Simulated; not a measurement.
# RhGe (P2_13): from the first guess to the electronic structure

What volume does RhGe (P2_13) take, and is it a metal or an insulator at this level? The pressure is brought towards zero step by step, and the electronic structure follows.

Computed with an electronic-structure code (DFT PBE, scalar-relativistic, plane waves, PAW, unless a step's input says otherwise).

These runs use a low cutoff (300 eV) and a coarse mesh on purpose, to show what cheap settings give: their numbers aren't properties of the material.

**Measured values to compare with.**

From “Superconductivity and Magnetism in Noncentrosymmetric RhGe”, 2015, arxiv:1509.08249, for a powder of RhGe at 300 K: lattice constant a 4.85954 ± 0.00002 Å.

The results are compared with them further down.

## Step 1: The starting structure

The structure is cubic, space group P2_13 (No. 198). Conventional cell: a = 4.908 Å, b = 4.908 Å, c = 4.908 Å, α = 90.00°, β = 90.00°, γ = 90.00°. Around Ge (site symmetry 3) lie 4 Rh at 2.42 to 2.47 Å. Around Rh (site symmetry 3) lie 4 Ge at 2.42 to 2.47 Å.

As a file:

```
CELL_PARAMETERS angstrom
4.90839 0.00000 0.00000
0.00000 4.90839 0.00000
0.00000 0.00000 4.90839
ATOMIC_POSITIONS crystal
Ge 0.16628 0.33372 0.66628
Ge 0.33372 0.66628 0.16628
Ge 0.66628 0.16628 0.33372
Ge 0.83372 0.83372 0.83372
Rh 0.88221 0.61779 0.38221
Rh 0.61779 0.38221 0.88221
Rh 0.38221 0.88221 0.61779
Rh 0.11779 0.11779 0.11779
```

The moments start at Rh 1.00 μB.

## Step 2: Full relaxation

Contents of input.yaml:

```yaml
crystal:
  lattice:
    - [4.90838903, 0.0, 0.0]
    - [0.0, 4.90838903, 0.0]
    - [0.0, 0.0, 4.90838903]
  atoms:
    - { symbol: Ge, position: [0.16628187, 0.33371813, 0.66628187] }
    - { symbol: Ge, position: [0.33371813, 0.66628187, 0.16628187] }
    - { symbol: Ge, position: [0.66628187, 0.16628187, 0.33371813] }
    - { symbol: Ge, position: [0.83371813, 0.83371813, 0.83371813] }
    - { symbol: Rh, position: [0.88220944, 0.61779056, 0.38220944], spin: 1.0 }
    - { symbol: Rh, position: [0.61779056, 0.38220944, 0.88220944], spin: 1.0 }
    - { symbol: Rh, position: [0.38220944, 0.88220944, 0.61779056], spin: 1.0 }
    - { symbol: Rh, position: [0.11779056, 0.11779056, 0.11779056], spin: 1.0 }
basis:
  ecutwfc: 300
  ecutrho_ratio: 4
kpoints:
  mp_grid: { grid: [4, 4, 4] }
hamiltonian:
  xc: pbe
scf:
  occupations: { method: gaussian, width: 0.05 }
output:
  forces: true
  stress: true
  eigenvalues: true
  populations: true
magnetization:
  spin_polarized: true
relax:
  f_tol: 0.01
  max_steps: 60
  cell: { stress_tol: 0.04 }
```

On the command line:

```bash
$ dft run input.yaml --threads 2 --pin off --max-ram 5120MiB --backend cpu --events-out ev --progress --plain --runs-dir out
```

The log of the run:

```text
Warning: basis.ecutwfc = 300 eV is below the records' recommended 420 eV, and the density's cutoff is lower with it unless basis.ecutrho_ratio is high enough to keep the records' density cutoff: compare with a run at a higher cutoff
Warning: basis.ecutrho_ratio = 4 (ecutrho = 1200 eV) is below the records' recommended 1680 eV
Warning: RAYON_NUM_THREADS=2 ignored (pool sized by the plan → 2); use --threads N
Engine: dft, aarch64-unknown-linux-gnu
Pseudopotentials: kind: paw
Pseudopotential: Ge, paw, valence charge 14, recommended cutoff 420 eV (normal), Ge.paw
Pseudopotential: Rh, paw, valence charge 17, recommended cutoff 420 eV (normal), Rh.paw
Functional definition: PBE
  parameter kappa = 0.804
  parameter beta = 0.06672455060314922
  exchange = pbe_x(kappa = kappa, mu = beta*pi^2/3)
  correlation = pbe_c(beta = beta)
Crystal: 8 atoms, lattice volume = 118.254 Å³
Basis set: ecut = 300 eV, 1365 PW (Γ), exchange–correlation on 60×60×60 points (8 copies of the dense FFT grid, shifted against one another)
Bands: 77, of which v1, the nominal top of the filled ones, is band 62 counted from 1 (61 counted from 0)
Symmetry: 12 space group operations
Space group: P213 (ITA 198), of the structure as read, at distance tolerance 4.9e-5 Å
Magnetic group: BNS 198.9 (UNI 1511), of the structure as read, at distance tolerance 4.9e-5 Å
k-points: 11 of 64 (time reversal used)
Non-local potential: Ge, projectors of the file, l = 0: 2, l = 1: 2, l = 2: 3, l = 3: 1
Non-local potential: Rh, projectors of the file, l = 0: 3, l = 1: 2, l = 2: 2, l = 3: 1
PAW form: soft (Blöchl's): semilocal exchange-correlation on the pseudo side does not see the compensation charge
PAW one-centre angular grid: Ge, 590 points (default); XC on 64 Gauss nodes
PAW one-centre angular grid: Rh, 590 points (default); XC on 64 Gauss nodes
Initial density: superposition of atomic densities (chi_scale 0.1, normalization cell)
Starting moments: Σ|m| = 4 μB on 4 of 8 sites
Initial wavefunctions: pseudopotential atomic-orbital guess
Functional: x = pbe(κ = 0.804, μ = 0.2195149727645171), c = pbe(β = 0.06672455060314922)
SCF iter   1: F=—  HF=-42795.903616 eV  |F-HF|=—  |Δ(HF+E_count)|=         —  Δρ=5.32e-2 (↑5.32e-2 ↓2.97e-2)  dr2=6.71e0  dr2_m=4.46e-1  M=1.298 μB ∫|m|=2.071 μB  β_m=0.30  ethr=3.10e-3  ⟨swp⟩=5.4  Hψ=5232  notcnv=0  defer=24
Mixer restart at iter 1: flushing history
preconditioner: auto → Kerker (q_TF=auto, 2.750 Å⁻¹)  [metal: Δε(μ)=0.017 eV  Ē_g=17.523 eV  σ=0.050 eV  W_gap=0.19  n_scr=32 (ndim 8)  ℏωp=32.8 eV  f_vac=0.000  D(μ)=10.35/eV (n_scr^D=122)]
spin=Collinear: Kerker preconditioning applied to the charge; magnetization (m = ρ↑ − ρ↓) channel mixes plain (no charge-response kernel on spin).
SCF iter   2: F=—  HF=-42793.809176 eV  |F-HF|=—  |Δ(HF+E_count)|=    2.09e0  Δρ=3.60e-2 (↑3.60e-2 ↓1.92e-2)  dr2=2.17e0  dr2_m=3.45e-1  M=0.906 μB ∫|m|=1.745 μB  β_m=0.51  ethr=3.10e-3  ⟨swp⟩=2.0  Hψ=2101  notcnv=0  defer=175
SCF iter   3: F=—  HF=-42793.816967 eV  |F-HF|=—  |Δ(HF+E_count)|=   7.79e-3  Δρ=1.51e-2 (↑9.28e-3 ↓1.51e-2)  dr2=3.50e-1  dr2_m=1.01e-1  M=0.434 μB ∫|m|=1.005 μB  β_m=0.76  ethr=1.75e-3  ⟨swp⟩=2.0  Hψ=2286  notcnv=0  defer=175
SCF iter   4: F=—  HF=-42794.160223 eV  |F-HF|=—  |Δ(HF+E_count)|=   3.43e-1  Δρ=6.50e-3 (↑6.50e-3 ↓4.90e-3)  dr2=3.24e-2  dr2_m=2.82e-2  M=0.094 μB ∫|m|=0.396 μB  β_m=0.88  ethr=2.82e-4  ⟨swp⟩=2.4  Hψ=2869  notcnv=0  defer=190
SCF iter   5: F=—  HF=-42794.190640 eV  |F-HF|=—  |Δ(HF+E_count)|=         —  Δρ=1.99e-3 (↑1.99e-3 ↓1.57e-3)  dr2=9.85e-3  dr2_m=3.38e-4  M=-0.004 μB ∫|m|=0.033 μB  β_m=0.88  ethr=2.61e-5  ⟨swp⟩=2.0  Hψ=2804  notcnv=0  defer=190
Mixer restart at iter 5: flushing history
SCF iter   6: F=—  HF=-42794.197405 eV  |F-HF|=—  |Δ(HF+E_count)|=   6.76e-3  Δρ=6.41e-4 (↑6.41e-4 ↓5.23e-4)  dr2=1.71e-3  dr2_m=4.43e-5  M=-0.000 μB ∫|m|=0.011 μB  β_m=0.78  ethr=7.94e-6  ⟨swp⟩=2.0  Hψ=2963  notcnv=0  defer=190
SCF iter   7: F=—  HF=-42794.196200 eV  |F-HF|=—  |Δ(HF+E_count)|=   1.20e-3  Δρ=2.94e-4 (↑2.94e-4 ↓2.30e-4)  dr2=2.12e-4  dr2_m=1.58e-5  M=-0.000 μB ∫|m|=0.007 μB  β_m=0.79  ethr=1.38e-6  ⟨swp⟩=2.0  Hψ=2696  notcnv=0  defer=190
SCF iter   8: F=—  HF=-42794.196078 eV  |F-HF|=—  |Δ(HF+E_count)|=   1.22e-4  Δρ=1.03e-4 (↑1.03e-4 ↓9.80e-5)  dr2=4.22e-5  dr2_m=2.25e-6  M=0.000 μB ∫|m|=0.002 μB  β_m=0.89  ethr=1.71e-7  ⟨swp⟩=2.0  Hψ=2495  notcnv=0  defer=190
SCF iter   9: F=—  HF=-42794.196073 eV  |F-HF|=—  |Δ(HF+E_count)|=   4.97e-6  Δρ=2.62e-5 (↑2.02e-5 ↓2.62e-5)  dr2=2.08e-6  dr2_m=1.18e-7  M=0.000 μB ∫|m|=0.001 μB  β_m=0.95  ethr=3.41e-8  ⟨swp⟩=2.3  Hψ=2159  notcnv=0  defer=190
SCF iter  10: F=—  HF=-42794.196073 eV  |F-HF|=—  |Δ(HF+E_count)|=   1.82e-7  Δρ=5.34e-6 (↑5.34e-6 ↓4.89e-6)  dr2=1.04e-7  dr2_m=4.58e-9  M=0.000 μB ∫|m|=0.000 μB  β_m=0.97  ethr=1.68e-9  ⟨swp⟩=2.0  Hψ=2976  notcnv=0  defer=190
SCF iter  11: F=—  HF=-42794.196073 eV  |F-HF|=—  |Δ(HF+E_count)|=   4.98e-9  Δρ=2.02e-6 (↑2.00e-6 ↓2.02e-6)  dr2=2.61e-8  dr2_m=1.91e-12  M=0.000 μB ∫|m|=0.000 μB  β_m=0.99  ethr=8.39e-11  ⟨swp⟩=2.5  Hψ=2841  notcnv=0  defer=190
SCF iter  12: F=-42794.196073 eV  HF=-42794.196073 eV  |F-HF|=1.61e-8  |Δ(HF+E_count)|=   2.49e-9  Δρ=1.81e-6 (↑1.81e-6 ↓1.62e-6)  dr2=1.91e-8  dr2_m=1.15e-11  M=0.000 μB ∫|m|=0.000 μB  ethr=2.11e-11  ⟨swp⟩=6.1  Hψ=6288  notcnv=0
WARN: the starting moments were not kept: the SCF closed with an absolute magnetisation of 6.9e-6 μB, where they sum to 4 μB in size (4 sites). That is at most 0.1 of that sum. Measured as dr2_m measures the in/out step, that magnetisation stands 4.5e-12 eV from none, at or under the dr2_threshold of 1.0e-7 eV: it is no larger than a step whose dr2_m would equal this threshold. The system may hold no moment; this SCF shows only that its start led to no more than that. To try another start: raise the starting moments (crystal.atoms[].spin, magnetization.per_species, magnetization.initial_magnetization, or on a non-collinear deck that types none of these the spinor_matrix: blocks that start its atoms; where the total moment is fixed, keep their sum and leave initial_magnetization as it is; typed ones take the place of any that the run laid by itself, positive ones on a crystal's lanthanoids without a Hubbard term where scf.initial_density.shell_occupations: [] is typed) or, if the notice of its spin-set hold's release reads "site moments contracting" or "site moments show no strong build", lengthen the hold (scf.mixing.spin_hold: { on: { confirm: 4 } }). Each may lead to a state that holds a moment. A second SCF, from the converged charge density, with the starting moments and any scf.initial_density.shell_occupations laid on it anew, would have followed, and was not run: the deck does not ask for one (magnetization.retry_lost_moments is false, the default). To let it run, set magnetization.retry_lost_moments: true and run the deck again, where that key's refused combinations let it; where memory then withholds it, that run's warning says so.
SCF 1 converged in 12 iterations: F = -42794.196073 eV  dr2 = 1.91e-8
relax step   1: F+E_penalty+E_count = -42794.19607311 eV  Δ(F+E_penalty+E_count) = +0.000e0 eV  max|allowed force component| = 1.354e-1 eV/Å  Δτ_max = 0.0000 Å  P = +4.082 GPa  Ω = 118.254 Å³  (12 SCF iters, dr2 threshold 1.00e-7 eV, accepted)
[... from here on, the SCF cycles and remarks between the steps are left out ...]
relax step   2: F+E_penalty+E_count = -42793.81244746 eV  Δ(F+E_penalty+E_count) = +3.836e-1 eV  max|allowed force component| = 2.480e-2 eV/Å  Δτ_max = 0.0022 Å  P = -5.827 GPa  Ω = 121.886 Å³  energy of the carried Pulay correction = -3.622e-1 eV  (7 SCF iters, dr2 threshold 8.00e-7 eV, rejected (line search))
relax step   3: F+E_penalty+E_count = -42794.08738360 eV  Δ(F+E_penalty+E_count) = +1.087e-1 eV  max|allowed force component| = 7.615e-2 eV/Å  Δτ_max = 0.0071 Å  P = +0.047 GPa  Ω = 119.576 Å³  energy of the carried Pulay correction = -1.331e-1 eV  (11 SCF iters, accepted)
relax step   4: F+E_penalty+E_count = -42794.17129360 eV  Δ(F+E_penalty+E_count) = -8.391e-2 eV  max|allowed force component| = 1.985e-2 eV/Å  Δτ_max = 0.0421 Å  P = +0.140 GPa  Ω = 118.898 Å³  energy of the carried Pulay correction = -6.505e-2 eV  (8 SCF iters, dr2 threshold 3.62e-7 eV, accepted)
relax step   5: F+E_penalty+E_count = -42794.18408574 eV  Δ(F+E_penalty+E_count) = -1.279e-2 eV  max|allowed force component| = 1.659e-3 eV/Å  Δτ_max = 0.0118 Å  P = +0.043 GPa  Ω = 118.779 Å³  energy of the carried Pulay correction = -5.301e-2 eV  (8 SCF iters, dr2 threshold 4.91e-8 eV, accepted)
relax step   6: F+E_penalty+E_count = -42794.18307757 eV  Δ(F+E_penalty+E_count) = +1.008e-3 eV  max|allowed force component| = 2.960e-4 eV/Å  Δτ_max = 0.0006 Å  P = -0.004 GPa  Ω = 118.789 Å³  energy of the carried Pulay correction = -5.402e-2 eV  (6 SCF iters, dr2 threshold 4.57e-9 eV, accepted)
relax step   7: F+E_penalty+E_count = -42794.28433770 eV  Δ(F+E_penalty+E_count) = -1.013e-1 eV  max|allowed force component| = 1.084e-3 eV/Å  Δτ_max = 0.0000 Å  P = +0.696 GPa  Ω = 118.789 Å³  stress off target by 6.96e-1 GPa  SCF on the basis re-selected at this cell (its energy is not comparable with the rows above)  (10 SCF iters)
relax step   8: F+E_penalty+E_count = -42794.25331197 eV  Δ(F+E_penalty+E_count) = +3.103e-2 eV  max|allowed force component| = 3.959e-4 eV/Å  Δτ_max = 0.0051 Å  P = +0.229 GPa  Ω = 119.113 Å³  energy of the carried Pulay correction = -3.194e-2 eV  (6 SCF iters, dr2 threshold 8.00e-7 eV, accepted)
relax step   9: F+E_penalty+E_count = -42794.23888953 eV  Δ(F+E_penalty+E_count) = +1.442e-2 eV  max|allowed force component| = 1.192e-3 eV/Å  Δτ_max = 0.0023 Å  P = +0.018 GPa  Ω = 119.260 Å³  energy of the carried Pulay correction = -4.649e-2 eV  (6 SCF iters, dr2 threshold 1.31e-7 eV, accepted)
relax step  10: F+E_penalty+E_count = -42794.28607182 eV  Δ(F+E_penalty+E_count) = -4.718e-2 eV  max|allowed force component| = 9.340e-4 eV/Å  Δτ_max = 0.0000 Å  P = +0.291 GPa  Ω = 119.260 Å³  stress off target by 2.91e-1 GPa  SCF on the basis re-selected at this cell (its energy is not comparable with the rows above)  (10 SCF iters)
relax step  11: F+E_penalty+E_count = -42794.26352791 eV  Δ(F+E_penalty+E_count) = +2.254e-2 eV  max|allowed force component| = 7.453e-4 eV/Å  Δτ_max = 0.0048 Å  P = +0.055 GPa  Ω = 119.491 Å³  energy of the carried Pulay correction = -2.280e-2 eV  (6 SCF iters, dr2 threshold 2.11e-7 eV, accepted)
relax step  12: F+E_penalty+E_count = -42794.25898873 eV  Δ(F+E_penalty+E_count) = +4.539e-3 eV  max|allowed force component| = 1.517e-4 eV/Å  Δτ_max = 0.0006 Å  P = -0.002 GPa  Ω = 119.537 Å³  energy of the carried Pulay correction = -2.735e-2 eV  (5 SCF iters, dr2 threshold 7.44e-9 eV, accepted)
relax step  13: F+E_penalty+E_count = -42794.30659338 eV  Δ(F+E_penalty+E_count) = -4.760e-2 eV  max|allowed force component| = 2.517e-4 eV/Å  Δτ_max = 0.0000 Å  P = +0.073 GPa  Ω = 119.537 Å³  stress off target by 7.27e-2 GPa  SCF on the basis re-selected at this cell (its energy is not comparable with the rows above)  (10 SCF iters)
relax step  14: F+E_penalty+E_count = -42794.30083632 eV  Δ(F+E_penalty+E_count) = +5.757e-3 eV  max|allowed force component| = 2.643e-4 eV/Å  Δτ_max = 0.0010 Å  P = +0.004 GPa  Ω = 119.597 Å³  energy of the carried Pulay correction = -5.770e-3 eV  (5 SCF iters, dr2 threshold 1.32e-8 eV, accepted)
relax step  15: F+E_penalty+E_count = -42794.30083633 eV  Δ(F+E_penalty+E_count) = -7.116e-9 eV  max|allowed force component| = 2.656e-4 eV/Å  Δτ_max = 0.0000 Å  P = +0.028 GPa  Ω = 119.597 Å³  stress off target by 2.80e-2 GPa  SCF on the basis re-selected at this cell (its energy is not comparable with the rows above)  (5 SCF iters)
basis re-selected at this cell: Δ(F+E_penalty+E_count) = -7.116e-9 eV, ΔP = +0.024 GPa vs the last step (what re-selecting the basis moved, of the pressure what is left beyond the Pulay correction that the steps carried, after the strain that the cell walked since its last selection, with what the two solves' SCF thresholds leave and, on support functions, any second-order correction that the steps lacked; it is no measure of the basis error at this ecutwfc). This SCF's stress stands 2.80e-2 GPa from its target on what of the cell is left free (relax.cell.stress_tol is 4.00e-2 GPa) and its largest allowed force component is 2.66e-4 eV/Å (relax.f_tol is 1.00e-2 eV/Å): within both
SCF converged after 5 iterations
Magnetization: -0.0000 μB (62.0000 up, 62.0000 down)
Absolute magnetization: 0.0000 μB (∫|ρ↑−ρ↓|, with the PAW one-centre terms)
Spin contamination: 0.0000 ħ² per cell (⟨S²⟩ above its minimum at these occupations)
Per-site moments (μB) at R_I (Å): [(-1.4514214010523575e-9, 1.0109753544329712), (-1.4514213291374136e-9, 1.0109753544329714), (-1.4514213463534727e-9, 1.0109753544329712), (-1.4514215424365752e-9, 1.0109753544329705), (2.477856857750053e-10, 1.0109753544329712), (2.477858756946063e-10, 1.0109753544329714), (2.4778568576592064e-10, 1.0109753544329712), (2.4778576873626423e-10, 1.0109753544329705)]
Free energy (F): -42794.300836 eV
Harris-Foulkes:  -42794.300836 eV  (|F-HF|=0.00e0)
Internal energy: -42794.295868 eV  (E = F + TS)
E sigma→0 (E₀):  -42794.298352 eV
Entropy (-TS):   -0.004969 eV (-0.621 meV/atom)
Fermi energy:    17.682183 eV
--- Per-component energies (eV) ---
  E_band       = -776.984873
  E_kinetic    = 2760.961204
  E_local      = -14855.628394  (includes V_loc(G=0)·N_el)
  E_nonlocal   = 3104.581456
  E_hartree    = 5980.949980
  E_xc         = -1195.082936
  E_vxc        = -1380.000838  (∫ρ·V_xc dr)
  E_paw        = -22443.120586  (= ΣΔE_a)
  E_vpaw       = -2368.769110  (= ΣTr[D̂ρ^β])
  E_aug_tail   = -0.029423  (compensation charges beyond the density's cutoff)
  E_ewald      = -16146.927169
  E_smearing   = -0.004969  (= −TS)
  E_closure    = -0.000000  (closes the sum)
  Σ components = -42794.300836   (vs F -42794.300836, Δ=0.00e0)
--- Forces (eV/Å), atoms counted from 1 ---
  atom   1  Ge    -0.00026557     0.00026557    -0.00026557
  atom   2  Ge     0.00026557    -0.00026557    -0.00026557
  atom   3  Ge    -0.00026557    -0.00026557     0.00026557
  atom   4  Ge     0.00026557     0.00026557     0.00026557
  atom   5  Rh    -0.00008892     0.00008892    -0.00008892
  atom   6  Rh     0.00008892    -0.00008892    -0.00008892
  atom   7  Rh    -0.00008892    -0.00008892     0.00008892
  atom   8  Rh     0.00008892     0.00008892     0.00008892
  max |Σ_I F_I| component: 9.02e-17 eV/Å
--- Stress (GPa, compression-positive) ---
        0.028008      -0.000000       0.000000
       -0.000000       0.028008      -0.000000
        0.000000      -0.000000       0.028008
  P = ⅓ Tr σ = 0.0280 GPa (0.280 kbar)
--- Band table (eV; the first three rows and the last of 22) ---
  k-point 0 ↑: bands = ["-60.9313", "-60.9145", "-60.9145", "-60.9145", "-28.8908", "-28.8908", "-28.8908", "-28.8694", "-28.8694", "-28.8694", "-28.8126", "-28.8027", "-28.8027", "-28.7741", "-28.7741", "-28.7741", "-7.5848", "-7.5848", "-7.5848", "-7.5601", "-7.5601", "-7.5601", "-7.5306", "-7.5306", "-7.5306", "-7.5273", "-7.5273", "-7.5059", "-7.5059", "-7.5059", "-7.4985", "-7.4985", "-7.4985", "-7.4835", "-7.4835", "-7.4835", "5.0290", "8.8134", "8.8134", "8.8134", "12.5066", "12.5066", "12.5066", "13.1541", "13.3673", "13.3673", "13.3673", "13.8556", "13.8556", "13.8556", "14.0544", "14.0544", "15.0769", "15.0769", "15.0769", "16.3488", "16.3488", "16.4454", "16.4454", "16.4454", "17.3211", "17.3211", "17.3211", "19.4978", "19.4978", "19.4978", "20.8579", "20.8579", "21.7214", "21.7214", "21.7214", "22.2974", "23.9964", "23.9964", "23.9964", "24.6866", "25.6510"]
[... 3 lines left out ...]
--- Relaxed structure (11 steps of the walk, 10 accepted, 4 SCFs on fresh bases) ---
  F+E_penalty+E_count = -42794.30083633 eV   max|allowed force component| = 2.656e-4 eV/Å   (the final SCF, on the basis selected at the relaxed cell)
  cell:  # Å, volume = 119.5970 Å³
    - [4.92689604184892, -5.649394503535892e-33, -1.9901276092001438e-33]
    - [-5.585196838722984e-33, 4.92689604184892, -2.0543252740130515e-33]
    - [-1.9901276092001438e-33, -2.0543252740130515e-33, 4.92689604184892]
  atoms:
    - { symbol: Ge, position: [0.1637869131467952, 0.3362130868532048, 0.6637869131467954] }
    - { symbol: Ge, position: [0.3362130868532048, 0.6637869131467954, 0.1637869131467952] }
    - { symbol: Ge, position: [0.6637869131467954, 0.1637869131467952, 0.3362130868532048] }
    - { symbol: Ge, position: [0.836213086853205, 0.836213086853205, 0.836213086853205] }
    - { symbol: Rh, position: [0.8765881339298588, 0.623411866070141, 0.37658813392985896] }
    - { symbol: Rh, position: [0.623411866070141, 0.37658813392985896, 0.8765881339298588] }
    - { symbol: Rh, position: [0.37658813392985896, 0.8765881339298588, 0.623411866070141] }
    - { symbol: Rh, position: [0.12341186607014104, 0.12341186607014104, 0.12341186607014104] }
--- Löwdin populations: 8 sites ---
  site symbol       q [e]    m [muB]
     0     Ge     14.0367    -0.0000
     1     Ge     14.0367    -0.0000
     2     Ge     14.0367    -0.0000
     3     Ge     14.0367    -0.0000
     4     Rh     16.8501     0.0000
     5     Rh     16.8501     0.0000
     6     Rh     16.8501     0.0000
     7     Rh     16.8501     0.0000
  spilling = 0.003654 (of n_electrons = 124.000000)
```

Run time: 2 min. Hardware: 2 threads of Arm Neoverse V1, shared host; peak memory 0.45 GiB.

Step by step:

| step | energy from step 1 (meV/atom) | largest force component (eV/Å) | pressure (GPa) | volume (Å³/atom) |
| --- | --- | --- | --- | --- |
| 1 | 0.0 | 0.135 | 4.08 | 14.782 |
| 2 | 48.0 | 0.025 | -5.83 | 15.236 |
| 3 | 13.6 | 0.076 | 0.05 | 14.947 |
| 4 | 3.1 | 0.020 | 0.14 | 14.862 |
| 5 | 1.5 | 0.002 | 0.04 | 14.847 |
| 6 | 1.6 | 0.000 | 0.00 | 14.849 |
| 7 | -11.0 | 0.001 | 0.70 | 14.849 |
| 8 | -7.2 | 0.000 | 0.23 | 14.889 |
| 9 | -5.4 | 0.001 | 0.02 | 14.907 |
| 10 | -11.2 | 0.001 | 0.29 | 14.907 |
| 11 | -8.4 | 0.001 | 0.05 | 14.936 |
| 12 | -7.9 | 0.000 | 0.00 | 14.942 |
| 13 | -13.8 | 0.000 | 0.07 | 14.942 |
| 14 | -13.1 | 0.000 | 0.00 | 14.950 |
| 15 | -13.1 | 0.000 | 0.03 | 14.950 |

Step 1 is the start. Step 2 was tried and not accepted. Steps 7, 10, 13 repeat a cell on a basis chosen anew, so the energy can jump there without a move. Step 15 repeats the geometry before it on a plane-wave basis chosen anew for the final cell, which leaves the energy as it was. The run keeps the 12 symmetry operations that it found, so it can't reach a distortion that breaks them.

This gives: volume 14.950 Å³/atom, pressure 0.03 GPa, metallic, no moment left.

## Step 3: The cell, before and after

How the cell compares, before and after:

| cell as typed | before | after | change |
| --- | --- | --- | --- |
| a (Å) | 4.908 | 4.927 | +0.4 % |
| b (Å) | 4.908 | 4.927 | +0.4 % |
| c (Å) | 4.908 | 4.927 | +0.4 % |
| volume (Å³/atom) | 14.782 | 14.950 | +1.1 % |
| shortest distance (Å) | 2.415 | 2.451 | +1.5 % |
| space group | P2_13 | P2_13 | same |

[end of part 1 of 2]
